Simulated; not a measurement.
# MoS2: other elements on the same sites, part 2 of 4

What happens to the structure of MoS2 under Mo → W; S → Te? Each swap replaces an element on all its sites; cell and atoms are relaxed again.

DFT PBEsol, scalar-relativistic, plane waves, PAW. Earlier steps stand in the parts before.

**5. A run with other settings**

input.yaml reads:

```yaml
crystal:
  lattice:
    - [3.1459719265, 0.0, 0.0]
    - [-1.5729859633, 2.7244916079, 0.0]
    - [0.0, 0.0, 12.7091581476]
  atoms:
    - { symbol: W, position: [0.6666666667, 0.3333333333, 0.25] }
    - { symbol: W, position: [0.3333333333, 0.6666666667, 0.75] }
    - { symbol: S, position: [0.6666666667, 0.3333333333, 0.6266567455] }
    - { symbol: S, position: [0.3333333333, 0.6666666667, 0.3733432545] }
    - { symbol: S, position: [0.6666666667, 0.3333333333, 0.8733432545] }
    - { symbol: S, position: [0.3333333333, 0.6666666667, 0.1266567455] }
basis:
  ecutwfc: 420
kpoints:
  mp_grid: { grid: [12, 12, 2] }
hamiltonian:
  xc: pbesol
  hubbard: { sites: [{ species: W, l: d, u_eff: 20.0 }] }
scf:
  occupations: { method: gaussian, width: 0.02 }
  max_iter: 60
output:
  forces: true
  eigenvalues: true
  stress: true
```

Started as:

```
> dft run input.yaml --threads 1 --pin off --max-ram 2560MiB --backend cpu --events-out ev --progress --plain --runs-dir out
```

Standard output, shortened:

```text
Warning: RAYON_NUM_THREADS=1 ignored (pool sized by the plan → 1); use --threads N
W: projections on atomic orbitals take those of the free atom [Kr 4d10 4f14] 5s2 5p6 5d4 6s2, of charge +0.00 (hamiltonian.pseudopotentials.projection_atoms); the dataset's partial waves leave at most 6.5e-5 of an orbital's norm unspanned inside its sphere
[...]
  atom   3  S      0.00000000    -0.00000000    -1.27766147
  atom   4  S     -0.00000000     0.00000000     1.27766147
  atom   5  S      0.00000000    -0.00000000     1.27766147
  atom   6  S     -0.00000000     0.00000000    -1.27766147
[...]
--- Stress (GPa, compression-positive) ---
       40.203824       0.000000       0.000000
        0.000000      40.203824      -0.000000
        0.000000      -0.000000      12.549679
  P = ⅓ Tr σ = 30.9858 GPa (309.858 kbar)
--- Band table (eV; the first three rows and the last of 38) ---
[...]
Occupation matrices written to <dir>
```

Run time: 16 s. Hardware: 1 thread of Intel Xeon Platinum 8488C (Sapphire Rapids), shared host; peak memory 0.56 GiB.

**6. Can this result be trusted?**

The program finished normally. It gives a pressure of 31 GPa, far from the sound run.

The suspect setting: hamiltonian.hubbard.sites is [{species: W, l: d, u_eff: 20.0}]. The Hubbard parameter is far from any physical value.

The way back: delete hamiltonian.hubbard.sites.

| run | ending | energy change | pressure (GPa) | gap (eV) | force (eV/Å) | cycles | time |
| --- | --- | --- | --- | --- | --- | --- | --- |
| step 4 | converged | 0 | 0.0 | 1.11 | 0.00 | - | 28 s |
| altered | converged | +7.14 eV/atom (U changed: no physical gain or loss) | 31.0 | 2.77 | 1.28 | 27 | 16 s |

Changing the Hubbard U moves the energy by +7.14 eV/atom, and the pressure goes from 0.0 to 31.0 GPa, the gap on the mesh goes from 1.11 to 2.77 eV and the largest force goes from 0.00 to 1.28 eV/Å. The U term adds an energy of its own, so the shift says nothing about which run is better. U shifts the shell's levels, filled ones down and empty ones up, which widens the gap here.

**7. Seeking the band edges (WS2)**

input.yaml reads:

```yaml
crystal:
  lattice:
    - [3.1459719265, 0.0, 0.0]
    - [-1.5729859633, 2.7244916079, 0.0]
    - [0.0, 0.0, 12.7091581476]
  atoms:
    - { symbol: W, position: [0.6666666667, 0.3333333333, 0.25] }
    - { symbol: W, position: [0.3333333333, 0.6666666667, 0.75] }
    - { symbol: S, position: [0.6666666667, 0.3333333333, 0.6266567455] }
    - { symbol: S, position: [0.3333333333, 0.6666666667, 0.3733432545] }
    - { symbol: S, position: [0.6666666667, 0.3333333333, 0.8733432545] }
    - { symbol: S, position: [0.3333333333, 0.6666666667, 0.1266567455] }
basis:
  ecutwfc: 420
kpoints:
  mp_grid: { grid: [12, 12, 2] }
  band_path: { path: [VBM, CBM], npoints: 2 }
hamiltonian:
  xc: pbesol
scf:
  occupations: { method: gaussian, width: 0.02 }
output:
  forces: true
  stress: true
  eigenvalues: true
checkpoint:
  read: start.run
  write: ck
  compress: false
  write_wavefunctions: false
  write_every: 100000
```

Started as:

```
> dft run input.yaml --threads 1 --pin off --max-ram 2560MiB --backend cpu --events-out ev --progress --plain --runs-dir out
```

Standard output, shortened:

```text
Warning: RAYON_NUM_THREADS=1 ignored (pool sized by the plan → 1); use --threads N
[...]
[... 4 set-up lines as earlier in the session ...]
[...]
Crystal: 6 atoms, lattice volume = 108.932 Å³
[...]
  atom   3  S      0.00000000    -0.00000000    -0.00135929
  atom   4  S      0.00000000     0.00000000     0.00135929
  atom   5  S     -0.00000000    -0.00000000     0.00135929
  atom   6  S     -0.00000000     0.00000000    -0.00135929
[...]
--- Stress (GPa, compression-positive) ---
        0.016367       0.000000       0.000000
        0.000000       0.016367       0.000000
        0.000000       0.000000      -0.002527
  P = ⅓ Tr σ = 0.0101 GPa (0.101 kbar)
--- Band table (eV; the first three rows and the last of 38) ---
[...]
```

Run time: 11 s. Hardware: 1 thread of Intel Xeon Platinum 8488C (Sapphire Rapids), shared host; peak memory 0.47 GiB.

start.run is the saved state of the run that this one goes on from.

Valence top (0.000, 0.000, 0.000), conduction bottom (0.174, 0.174, 0.000) in fractional k; the gap is 1.100 eV.

**8. Swap S → Te**

The start of Te2Mo: fractional positions of relaxed MoS2, cell scaled by 1.119, a guess from tabulated radii.

**9. A first look at the start (Te2Mo)**

input.yaml reads:

```yaml
crystal:
  lattice:
    - [3.5138490611, 0.0, 0.0]
    - [-1.7569245306, 3.043082552, 0.0]
    - [0.0, 0.0, 14.0772481534]
  atoms:
    - { symbol: Mo, position: [0.6666666667, 0.3333333333, 0.25] }
    - { symbol: Mo, position: [0.3333333333, 0.6666666667, 0.75] }
    - { symbol: Te, position: [0.6666666667, 0.3333333333, 0.6261196804] }
    - { symbol: Te, position: [0.3333333333, 0.6666666667, 0.3738803196] }
    - { symbol: Te, position: [0.6666666667, 0.3333333333, 0.8738803196] }
    - { symbol: Te, position: [0.3333333333, 0.6666666667, 0.1261196804] }
basis:
  ecutwfc: 420
kpoints:
  mp_grid: { grid: [6, 6, 2] }
hamiltonian:
  xc: pbesol
scf:
  occupations: { method: gaussian, width: 0.1 }
output:
  forces: true
  stress: true
  eigenvalues: true
```

Started as:

```
> dft run input.yaml --threads 1 --pin off --max-ram 2560MiB --backend cpu --events-out ev --progress --plain --runs-dir out
```

Standard output, shortened:

```text
[...]
SCF converged after 7 iterations
Free energy (F): -37402.620854 eV
[...]
E sigma→0 (E₀):  -37402.620854 eV
Fermi energy:    12.660985 eV
[...]
--- Forces (eV/Å), atoms counted from 1 ---
  atom   1  Mo     0.00000000    -0.00000000     0.00000000
  atom   2  Mo     0.00000000     0.00000000     0.00000000
  atom   3  Te     0.00000000    -0.00000000    -0.83342571
  atom   4  Te    -0.00000000     0.00000000     0.83342571
  atom   5  Te    -0.00000000    -0.00000000     0.83342571
  atom   6  Te     0.00000000     0.00000000    -0.83342571
[...]
--- Stress (GPa, compression-positive) ---
        1.361158       0.000000       0.000000
       -0.000000       1.361158       0.000000
        0.000000       0.000000       5.620992
  P = ⅓ Tr σ = 2.7811 GPa (27.811 kbar)
--- Band table (eV; the first three rows and the last of 14) ---
[...]
```

It took 3.8 s on 1 thread of Intel Xeon Platinum 8488C (Sapphire Rapids), shared host; peak memory 0.49 GiB.

The probe gives pressure 2.8 GPa, largest force 0.83 eV/Å, gap on this mesh 0.79 eV. Stress or forces are large, so a loose relaxation on a coarse mesh comes first.

[end of part 2 of 4]
